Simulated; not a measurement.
# IF7: one candidate structure, part 2 of 3

Aim: relax IF7 from this start, structure reported for this formula (Aea2, No. 41), and see where it ends.

DFT PBE, scalar-relativistic, plane waves, PAW.

## Step 3: Coarse relaxation

Contents of input.yaml:

```yaml
crystal:
  lattice:
    - [8.74, 0.0, 0.0]
    - [0.0, 4.435, 3.07]
    - [0.0, -4.435, 3.07]
  atoms:
    - { symbol: I, position: [0.0, 0.0, 0.0] }
    - { symbol: I, position: [0.5, 0.5, 0.5] }
    - { symbol: F, position: [0.07, 0.3373, 0.1645] }
    - { symbol: F, position: [0.93, 0.1645, 0.3373] }
    - { symbol: F, position: [0.43, 0.8373, 0.6645] }
    - { symbol: F, position: [0.57, 0.6645, 0.8373] }
    - { symbol: F, position: [0.8339, 0.1594, 0.9164] }
    - { symbol: F, position: [0.1661, 0.9164, 0.1594] }
    - { symbol: F, position: [0.6661, 0.6594, 0.4164] }
    - { symbol: F, position: [0.3339, 0.4164, 0.6594] }
    - { symbol: F, position: [0.0, 0.296, 0.296] }
    - { symbol: F, position: [0.5, 0.796, 0.796] }
    - { symbol: F, position: [0.1169, 0.2613, 0.9365] }
    - { symbol: F, position: [0.8831, 0.9365, 0.2613] }
    - { symbol: F, position: [0.3831, 0.7613, 0.4365] }
    - { symbol: F, position: [0.6169, 0.4365, 0.7613] }
basis:
  ecutwfc: 420
kpoints:
  mp_grid: { grid: [2, 4, 4] }
hamiltonian:
  xc: pbe
scf:
  occupations: { method: gaussian, width: 0.1 }
  lower_state_search: "off"
output:
  forces: true
  stress: true
  eigenvalues: true
relax:
  adjacent_minimum: "off"
  f_tol: 0.04
  max_steps: 70
  cell: { stress_tol: 0.4 }
```

Started as:

```bash
> dft run input.yaml --threads 1 --pin off --max-ram 2560MiB --backend cpu --events-out ev --progress --plain --runs-dir out
```

Output:

```text
Warning: RAYON_NUM_THREADS=1 ignored (pool sized by the plan → 1); use --threads N
Engine: dft, aarch64-unknown-linux-gnu
Pseudopotentials: kind: paw
Pseudopotential: I, paw, valence charge 17, recommended cutoff 420 eV (normal), I.paw
Pseudopotential: F, paw, valence charge 7, recommended cutoff 420 eV (normal), F.paw
Functional definition: PBE
  parameter kappa = 0.804
  parameter beta = 0.06672455060314922
  exchange = pbe_x(kappa = kappa, mu = beta*pi^2/3)
  correlation = pbe_c(beta = beta)
Crystal: 16 atoms, lattice volume = 237.998 Å³
Basis set: ecut = 420 eV, 4605 PW (Γ), exchange–correlation on 120×80×80 points (8 copies of the dense FFT grid, shifted against one another)
Bands: 82, of which v1, the nominal top of the filled ones, is band 66 counted from 1 (65 counted from 0)
Symmetry: 4 space group operations
Space group: Aea2 (ITA 41), of the structure as read, at distance tolerance 6.2e-5 Å
k-points: 14 of 32 (time reversal used)
Non-local potential: I, projectors of the file, l = 0: 2, l = 1: 2, l = 2: 2, l = 3: 2
Non-local potential: F, projectors of the file, l = 0: 2, l = 1: 2, l = 2: 1
PAW form: soft (Blöchl's): semilocal exchange-correlation on the pseudo side does not see the compensation charge
PAW one-centre angular grid: I, 590 points (default); XC on 64 Gauss nodes
PAW one-centre angular grid: F, 110 points (default); XC on 64 Gauss nodes
Initial density: superposition of atomic densities (neutral atoms: chi_scale 0, normalization atom), corrected by the library's trained network
Initial wavefunctions: pseudopotential atomic-orbital guess
Functional: x = pbe(κ = 0.804, μ = 0.2195149727645171), c = pbe(β = 0.06672455060314922)
SCF iter   1: F=—  HF=-26188.437435 eV  |F-HF|=—  |Δ(HF+E_count)|=         —  Δρ=9.99e-3  dr2=5.83e-2  ethr=1.77e-3  ⟨swp⟩=6.9  Hψ=6004  notcnv=0  defer=47
preconditioner: auto → Resta (q_TF=auto, 2.473 Å⁻¹)  ε∞=3.1  [insulator: Δε(μ)=0.486 eV  Ē_g=16.151 eV  σ=0.100 eV  W_gap=1.00  n_scr=54 (ndim 8)  ℏωp=23.6 eV  f_vac=0.383  D(μ)=0.00/eV (n_scr^D=0)  ε∞_Penn≈3.1]
SCF iter   2: F=—  HF=-26188.567913 eV  |F-HF|=—  |Δ(HF+E_count)|=   1.30e-1  Δρ=5.10e-3  dr2=1.82e-2  ethr=4.42e-5  ⟨swp⟩=2.8  Hψ=2294  notcnv=0  defer=137
SCF iter   3: F=—  HF=-26188.590520 eV  |F-HF|=—  |Δ(HF+E_count)|=   2.26e-2  Δρ=2.32e-3  dr2=7.33e-3  ethr=1.38e-5  ⟨swp⟩=2.1  Hψ=1760  notcnv=0  defer=137
SCF iter   4: F=—  HF=-26188.589691 eV  |F-HF|=—  |Δ(HF+E_count)|=   8.29e-4  Δρ=4.32e-4  dr2=4.17e-4  ethr=5.55e-6  ⟨swp⟩=2.0  Hψ=1430  notcnv=0  defer=137
SCF iter   5: F=—  HF=-26188.590038 eV  |F-HF|=—  |Δ(HF+E_count)|=   3.47e-4  Δρ=2.88e-4  dr2=1.44e-4  ethr=3.16e-7  ⟨swp⟩=2.0  Hψ=1723  notcnv=0  defer=137
SCF iter   6: F=—  HF=-26188.590112 eV  |F-HF|=—  |Δ(HF+E_count)|=   7.41e-5  Δρ=1.01e-4  dr2=1.90e-5  ethr=1.09e-7  ⟨swp⟩=2.0  Hψ=1615  notcnv=0  defer=137
SCF iter   7: F=—  HF=-26188.590194 eV  |F-HF|=—  |Δ(HF+E_count)|=   8.24e-5  Δρ=2.95e-5  dr2=1.93e-6  ethr=1.44e-8  ⟨swp⟩=2.0  Hψ=1668  notcnv=0  defer=137
SCF iter   8: F=—  HF=-26188.590196 eV  |F-HF|=—  |Δ(HF+E_count)|=   2.06e-6  Δρ=1.18e-5  dr2=3.06e-7  ethr=1.47e-9  ⟨swp⟩=2.0  Hψ=1748  notcnv=0  defer=137
SCF iter   9: F=-26188.590196 eV  HF=-26188.590196 eV  |F-HF|=3.54e-8  |Δ(HF+E_count)|=   2.91e-7  Δρ=3.97e-6  dr2=3.41e-8  ethr=7.58e-11  ⟨swp⟩=15.8  Hψ=7056  notcnv=0
SCF 1 converged in 9 iterations: F = -26188.590196 eV  dr2 = 3.41e-8
relax step   1: F+E_penalty+E_count = -26188.59019647 eV  Δ(F+E_penalty+E_count) = +0.000e0 eV  max|allowed force component| = 6.354e1 eV/Å  Δτ_max = 0.0000 Å  P = +175.765 GPa  Ω = 237.998 Å³  (9 SCF iters, dr2 threshold 1.00e-7 eV, accepted)
[... from here on, the SCF cycles and remarks between the steps are left out ...]
relax step   2: F+E_penalty+E_count = -26266.76158161 eV  Δ(F+E_penalty+E_count) = -7.817e1 eV  max|allowed force component| = 2.754e1 eV/Å  Δτ_max = 0.1923 Å  P = +76.568 GPa  Ω = 254.117 Å³  energy of the carried Pulay correction = -8.960e-2 eV  (10 SCF iters, dr2 threshold 1.60e-6 eV, accepted)
relax step   3: F+E_penalty+E_count = -26292.05084264 eV  Δ(F+E_penalty+E_count) = -2.529e1 eV  max|allowed force component| = 1.470e1 eV/Å  Δτ_max = 0.1088 Å  P = +32.302 GPa  Ω = 281.212 Å³  energy of the carried Pulay correction = -2.277e-1 eV  (14 SCF iters, dr2 threshold 1.60e-6 eV, accepted)
relax step   4: F+E_penalty+E_count = -26305.65579300 eV  Δ(F+E_penalty+E_count) = -1.360e1 eV  max|allowed force component| = 7.707e0 eV/Å  Δτ_max = 0.1983 Å  P = +8.410 GPa  Ω = 287.222 Å³  energy of the carried Pulay correction = -2.565e-1 eV  (14 SCF iters, dr2 threshold 1.60e-6 eV, accepted)
relax step   5: F+E_penalty+E_count = -26310.84743759 eV  Δ(F+E_penalty+E_count) = -5.192e0 eV  max|allowed force component| = 3.434e0 eV/Å  Δτ_max = 0.1949 Å  P = -2.115 GPa  Ω = 289.993 Å³  energy of the carried Pulay correction = -2.695e-1 eV  (10 SCF iters, dr2 threshold 1.60e-6 eV, accepted)
relax step   6: F+E_penalty+E_count = -26313.11841878 eV  Δ(F+E_penalty+E_count) = -2.271e0 eV  max|allowed force component| = 1.525e0 eV/Å  Δτ_max = 0.1981 Å  P = -4.924 GPa  Ω = 281.497 Å³  energy of the carried Pulay correction = -2.291e-1 eV  (10 SCF iters, dr2 threshold 1.60e-6 eV, accepted)
relax step   7: F+E_penalty+E_count = -26314.43882099 eV  Δ(F+E_penalty+E_count) = -1.320e0 eV  max|allowed force component| = 1.045e0 eV/Å  Δτ_max = 0.1975 Å  P = -4.310 GPa  Ω = 265.903 Å³  energy of the carried Pulay correction = -1.515e-1 eV  (10 SCF iters, dr2 threshold 1.60e-6 eV, accepted)
relax step   8: F+E_penalty+E_count = -26315.31946086 eV  Δ(F+E_penalty+E_count) = -8.806e-1 eV  max|allowed force component| = 9.890e-1 eV/Å  Δτ_max = 0.1753 Å  P = -3.159 GPa  Ω = 253.532 Å³  energy of the carried Pulay correction = -8.645e-2 eV  (10 SCF iters, dr2 threshold 1.60e-6 eV, accepted)
relax step   9: F+E_penalty+E_count = -26315.97238001 eV  Δ(F+E_penalty+E_count) = -6.529e-1 eV  max|allowed force component| = 8.982e-1 eV/Å  Δτ_max = 0.1586 Å  P = -0.427 GPa  Ω = 245.542 Å³  energy of the carried Pulay correction = -4.268e-2 eV  (9 SCF iters, dr2 threshold 1.60e-6 eV, accepted)
relax step  10: F+E_penalty+E_count = -26316.82696706 eV  Δ(F+E_penalty+E_count) = -8.546e-1 eV  max|allowed force component| = 2.276e0 eV/Å  Δτ_max = 0.1949 Å  P = +0.568 GPa  Ω = 243.412 Å³  energy of the carried Pulay correction = -3.076e-2 eV  (14 SCF iters, dr2 threshold 1.60e-6 eV, accepted)
relax step  11: F+E_penalty+E_count = -26318.21595328 eV  Δ(F+E_penalty+E_count) = -1.389e0 eV  max|allowed force component| = 3.579e0 eV/Å  Δτ_max = 0.1945 Å  P = -0.927 GPa  Ω = 238.314 Å³  energy of the carried Pulay correction = -1.817e-3 eV  (12 SCF iters, dr2 threshold 1.60e-6 eV, accepted)
relax step  12: F+E_penalty+E_count = -26320.18168037 eV  Δ(F+E_penalty+E_count) = -1.966e0 eV  max|allowed force component| = 4.315e0 eV/Å  Δτ_max = 0.1946 Å  P = -2.825 GPa  Ω = 234.091 Å³  energy of the carried Pulay correction = +2.264e-2 eV  (11 SCF iters, dr2 threshold 1.60e-6 eV, accepted)
relax step  13: F+E_penalty+E_count = -26322.19394785 eV  Δ(F+E_penalty+E_count) = -2.012e0 eV  max|allowed force component| = 3.316e0 eV/Å  Δτ_max = 0.1946 Å  P = -0.650 GPa  Ω = 229.591 Å³  energy of the carried Pulay correction = +4.918e-2 eV  (8 SCF iters, dr2 threshold 1.60e-6 eV, accepted)
relax step  14: F+E_penalty+E_count = -26323.43903487 eV  Δ(F+E_penalty+E_count) = -1.245e0 eV  max|allowed force component| = 7.391e-1 eV/Å  Δτ_max = 0.1948 Å  P = +4.805 GPa  Ω = 230.357 Å³  energy of the carried Pulay correction = +4.463e-2 eV  (8 SCF iters, dr2 threshold 1.60e-6 eV, accepted)
relax step  15: F+E_penalty+E_count = -26324.19631798 eV  Δ(F+E_penalty+E_count) = -7.573e-1 eV  max|allowed force component| = 9.827e-1 eV/Å  Δτ_max = 0.1182 Å  P = +0.134 GPa  Ω = 243.299 Å³  energy of the carried Pulay correction = -3.013e-2 eV  (8 SCF iters, dr2 threshold 1.60e-6 eV, accepted)
relax step  16: F+E_penalty+E_count = -26324.58447228 eV  Δ(F+E_penalty+E_count) = -3.882e-1 eV  max|allowed force component| = 4.404e-1 eV/Å  Δτ_max = 0.1306 Å  P = +0.524 GPa  Ω = 245.601 Å³  energy of the carried Pulay correction = -4.301e-2 eV  (8 SCF iters, dr2 threshold 1.60e-6 eV, accepted)
relax step  17: F+E_penalty+E_count = -26324.65172584 eV  Δ(F+E_penalty+E_count) = -6.725e-2 eV  max|allowed force component| = 3.194e-1 eV/Å  Δτ_max = 0.1308 Å  P = +0.308 GPa  Ω = 255.062 Å³  energy of the carried Pulay correction = -9.467e-2 eV  (8 SCF iters, dr2 threshold 1.60e-6 eV, accepted)
relax step  18: F+E_penalty+E_count = -26324.64787849 eV  Δ(F+E_penalty+E_count) = +3.847e-3 eV  max|allowed force component| = 5.041e-2 eV/Å  Δτ_max = 0.0378 Å  P = -0.119 GPa  Ω = 257.492 Å³  energy of the carried Pulay correction = -1.076e-1 eV  (7 SCF iters, dr2 threshold 1.60e-6 eV, accepted)
relax step  19: F+E_penalty+E_count = -26324.66216884 eV  Δ(F+E_penalty+E_count) = -1.429e-2 eV  max|allowed force component| = 1.158e-2 eV/Å  Δτ_max = 0.0236 Å  P = +0.048 GPa  Ω = 255.398 Å³  energy of the carried Pulay correction = -9.647e-2 eV  (8 SCF iters, dr2 threshold 1.59e-7 eV, accepted)
relax step  20: F+E_penalty+E_count = -26324.78515891 eV  Δ(F+E_penalty+E_count) = -1.230e-1 eV  max|allowed force component| = 1.170e-2 eV/Å  Δτ_max = 0.0000 Å  P = +0.782 GPa  Ω = 255.398 Å³  stress off target by 8.70e-1 GPa  SCF on the basis re-selected at this cell (its energy is not comparable with the rows above)  (7 SCF iters)
relax step  21: F+E_penalty+E_count = -26324.77550753 eV  Δ(F+E_penalty+E_count) = +9.651e-3 eV  max|allowed force component| = 1.226e-2 eV/Å  Δτ_max = 0.0353 Å  P = +0.348 GPa  Ω = 264.098 Å³  energy of the carried Pulay correction = -4.015e-2 eV  (7 SCF iters, dr2 threshold 1.60e-6 eV, accepted)
relax step  22: F+E_penalty+E_count = -26324.74843922 eV  Δ(F+E_penalty+E_count) = +2.707e-2 eV  max|allowed force component| = 2.098e-2 eV/Å  Δτ_max = 0.0200 Å  P = -0.053 GPa  Ω = 270.493 Å³  energy of the carried Pulay correction = -7.373e-2 eV  (9 SCF iters, accepted)
relax step  23: F+E_penalty+E_count = -26324.84038433 eV  Δ(F+E_penalty+E_count) = -9.195e-2 eV  max|allowed force component| = 2.044e-2 eV/Å  Δτ_max = 0.0000 Å  P = +0.362 GPa  Ω = 270.493 Å³  stress off target by 4.60e-1 GPa  SCF on the basis re-selected at this cell (its energy is not comparable with the rows above)  (7 SCF iters)
relax step  24: F+E_penalty+E_count = -26324.81934160 eV  Δ(F+E_penalty+E_count) = +2.104e-2 eV  max|allowed force component| = 1.916e-2 eV/Å  Δτ_max = 0.0209 Å  P = +0.241 GPa  Ω = 278.211 Å³  energy of the carried Pulay correction = -3.538e-2 eV  (8 SCF iters, dr2 threshold 5.30e-7 eV, accepted)
relax step  25: F+E_penalty+E_count = -26324.78002123 eV  Δ(F+E_penalty+E_count) = +3.932e-2 eV  max|allowed force component| = 1.722e-2 eV/Å  Δτ_max = 0.0171 Å  P = +0.065 GPa  Ω = 285.792 Å³  energy of the carried Pulay correction = -7.944e-2 eV  (9 SCF iters, accepted)
relax step  26: F+E_penalty+E_count = -26324.86652025 eV  Δ(F+E_penalty+E_count) = -8.650e-2 eV  max|allowed force component| = 1.803e-2 eV/Å  Δτ_max = 0.0000 Å  P = +0.220 GPa  Ω = 285.792 Å³  stress off target by 2.41e-1 GPa  SCF on the basis re-selected at this cell (its energy is not comparable with the rows above)  (7 SCF iters)
basis re-selected at this cell: Δ(F+E_penalty+E_count) = -8.650e-2 eV, ΔP = +0.155 GPa vs the last step (what re-selecting the basis moved, of the pressure what is left beyond the Pulay correction that the steps carried, after the strain that the cell walked since its last selection, with what the two solves' SCF thresholds leave and, on support functions, any second-order correction that the steps lacked; it is no measure of the basis error at this ecutwfc). This SCF's stress stands 2.41e-1 GPa from its target on what of the cell is left free (relax.cell.stress_tol is 4.00e-1 GPa) and its largest allowed force component is 1.80e-2 eV/Å (relax.f_tol is 4.00e-2 eV/Å): within both
SCF converged after 7 iterations
Free energy (F): -26324.866520 eV
Harris-Foulkes:  -26324.866520 eV  (|F-HF|=7.02e-10)
Internal energy: -26324.866520 eV  (E = F + TS)
E sigma→0 (E₀):  -26324.866520 eV
Fermi energy:    -0.491026 eV
--- Per-component energies (eV) ---
  E_band       = -2030.444960
  E_kinetic    = 3263.522560
  E_local      = -17670.546609  (includes V_loc(G=0)·N_el)
  E_nonlocal   = 853.832105
  E_hartree    = 7485.971783
  E_xc         = -1360.899332
  E_vxc        = -1674.634677  (∫ρ·V_xc dr)
  E_paw        = -12449.595997  (= ΣΔE_a)
  E_vpaw       = -1774.589094  (= ΣTr[D̂ρ^β])
  E_aug_tail   = 0.028790  (compensation charges beyond the density's cutoff)
  E_ewald      = -6447.179820
  E_smearing   = -0.000000  (= −TS)
  E_closure    = 0.000000  (closes the sum)
  Σ components = -26324.866520   (vs F -26324.866520, Δ=0.00e0)
--- Forces (eV/Å), atoms counted from 1 ---
  atom   1  I      0.00000000    -0.00000000    -0.01608217
  atom   2  I      0.00000000    -0.00000000    -0.01608217
  atom   3  F      0.00374552     0.00739312     0.00966524
  atom   4  F     -0.00374552    -0.00739312     0.00966524
  atom   5  F     -0.00374552     0.00739312     0.00966524
  atom   6  F      0.00374552    -0.00739312     0.00966524
  atom   7  F     -0.00724298     0.00454579     0.00633397
  atom   8  F      0.00724298    -0.00454579     0.00633397
  atom   9  F      0.00724298     0.00454579     0.00633397
  atom  10  F     -0.00724298    -0.00454579     0.00633397
  atom  11  F      0.00000000    -0.00000000    -0.01803236
  atom  12  F      0.00000000    -0.00000000    -0.01803236
  atom  13  F      0.00818974     0.00917124     0.00105969
  atom  14  F     -0.00818974    -0.00917124     0.00105969
  atom  15  F     -0.00818974     0.00917124     0.00105969
  atom  16  F      0.00818974    -0.00917124     0.00105969
  max |Σ_I F_I| component: 6.54e-6 eV/Å
--- Stress (GPa, compression-positive) ---
        0.240641       0.000000       0.000000
        0.000000       0.183946       0.000000
        0.000000       0.000000       0.234383
  P = ⅓ Tr σ = 0.2197 GPa (2.197 kbar)
--- Band table (eV; the first three rows and the last of 14) ---
  k-point 0: bands = ["-49.5234", "-49.5234", "-49.4266", "-49.4266", "-49.4258", "-49.4258", "-49.3714", "-49.3714", "-49.3702", "-49.3702", "-25.4460", "-25.4205", "-24.1685", "-24.1590", "-23.1823", "-23.1746", "-23.1638", "-23.1611", "-23.0597", "-23.0450", "-21.9864", "-21.9771", "-21.9680", "-21.9638", "-13.3975", "-13.3067", "-8.1338", "-8.1173", "-7.6527", "-7.6223", "-7.6190", "-7.5961", "-5.1206", "-5.0197", "-4.9817", "-4.9198", "-4.8883", "-4.8604", "-4.7334", "-4.7047", "-4.6611", "-4.5753", "-4.2028", "-4.1881", "-4.0665", "-4.0518", "-3.7538", "-3.7496", "-3.7140", "-3.7087", "-3.5749", "-3.4935", "-2.9850", "-2.9729", "-2.8866", "-2.8844", "-2.8668", "-2.8415", "-2.7842", "-2.6929", "-2.2181", "-2.2177", "-2.2019", "-2.1963", "-1.3804", "-1.3600", "0.3383", "0.7372", "5.5294", "5.5617", "6.2207", "6.3430", "6.3857", "6.4179", "7.6364", "9.4993", "9.6320", "11.5872", "12.1768", "12.1904", "12.2201", "12.2359"]
[... 3 lines left out ...]
--- Relaxed structure (23 steps of the walk, 23 accepted, 3 SCFs on fresh bases) ---
  F+E_penalty+E_count = -26324.86652025 eV   max|allowed force component| = 1.803e-2 eV/Å   (the final SCF, on the basis selected at the relaxed cell)
  cell:  # Å, volume = 285.7921 Å³
    - [9.362929415931676, 0.0, 0.0]
    - [0.0, 4.680081813161366, 3.261031585561994]
    - [0.0, -4.680081813161366, 3.261031585561994]
  atoms:
    - { symbol: I, position: [1.7987335813546695e-19, 0.009349780666533, 0.009349780666533] }
    - { symbol: I, position: [0.5, 0.5093497806665331, 0.5093497806665331] }
    - { symbol: F, position: [0.08883289268399297, 0.3264386445411504, 0.16485615315794344] }
    - { symbol: F, position: [0.9111671073160074, 0.1648561531579435, 0.3264386445411504] }
    - { symbol: F, position: [0.41116710731600703, 0.8264386445411502, 0.6648561531579431] }
    - { symbol: F, position: [0.5888328926839926, 0.6648561531579431, 0.8264386445411502] }
    - { symbol: F, position: [0.8433739795363144, 0.12553761180501677, 0.8845522263018416] }
    - { symbol: F, position: [0.1566260204636855, 0.8845522263018416, 0.12553761180501677] }
    - { symbol: F, position: [0.6566260204636855, 0.6255376118050168, 0.38455222630184166] }
    - { symbol: F, position: [0.3433739795363144, 0.38455222630184166, 0.6255376118050168] }
    - { symbol: F, position: [1.798733581354672e-19, 0.7174420319102902, 0.7174420319102902] }
    - { symbol: F, position: [0.5, 1.2174420319102903, 1.2174420319102903] }
    - { symbol: F, position: [0.10858669726197674, 0.0826697932998336, 0.7605537583173912] }
    - { symbol: F, position: [0.8914133027380232, 0.7605537583173912, 0.0826697932998336] }
    - { symbol: F, position: [0.39141330273802316, 0.5826697932998336, 0.2605537583173916] }
    - { symbol: F, position: [0.6085866972619769, 0.2605537583173916, 0.5826697932998336] }
```

Run time: 14 min. Hardware: 1 thread of Arm Neoverse V2, shared host; peak memory 0.58 GiB.

The steps of the relaxation:

```csv
step,E - E(step 1) (eV/cell),largest force component (eV/Å),pressure (GPa),volume (Å³)
1,0.0000,63.5382,175.77,238.00
2,-78.1714,27.5382,76.57,254.12
3,-103.4606,14.7045,32.30,281.21
4,-117.0656,7.7072,8.41,287.22
5,-122.2572,3.4338,-2.12,289.99
6,-124.5282,1.5248,-4.92,281.50
7,-125.8486,1.0446,-4.31,265.90
8,-126.7293,0.9890,-3.16,253.53
9,-127.3822,0.8982,-0.43,245.54
10,-128.2368,2.2756,0.57,243.41
11,-129.6258,3.5785,-0.93,238.31
12,-131.5915,4.3146,-2.83,234.09
13,-133.6038,3.3158,-0.65,229.59
14,-134.8488,0.7391,4.80,230.36
15,-135.6061,0.9827,0.13,243.30
16,-135.9943,0.4404,0.52,245.60
17,-136.0615,0.3194,0.31,255.06
18,-136.0577,0.0504,-0.12,257.49
19,-136.0720,0.0116,0.05,255.40
20,-136.1950,0.0117,0.78,255.40
21,-136.1853,0.0123,0.35,264.10
22,-136.1582,0.0210,-0.05,270.49
23,-136.2502,0.0204,0.36,270.49
24,-136.2291,0.0192,0.24,278.21
25,-136.1898,0.0172,0.06,285.79
26,-136.2763,0.0180,0.22,285.79
```

Step 1 is the start. Steps 20, 23, 26 each repeat the geometry before them on a plane-wave basis chosen anew, so the energy can jump there without any move. The walk judges its steps with a correction for the finite basis (Pulay term) that this column leaves out, so accepted steps can climb here and lower ones be refused.

Lengths and angles in the start's conventional setting:

|  | before | after | change |
| --- | --- | --- | --- |
| a (Å) | 8.740 | 9.363 | +7.1 % |
| b (Å) | 8.870 | 9.360 | +5.5 % |
| c (Å) | 6.140 | 6.522 | +6.2 % |
| volume (Å³/atom) | 14.87 | 17.86 | +20.1 % |
| shortest distance (Å) | 1.019 | 1.850 | +81.6 % |
| space group (0.01 Å) | Aea2 | Aea2 | same |

The end holds layers, chains or molecules that no bond joins, and this functional has no dispersion term, so the space between them comes out too large.

Forces and stress were held to the start's 4 operations: a distortion of lower symmetry was not tested.

(Part 2 of 3 ends here.)
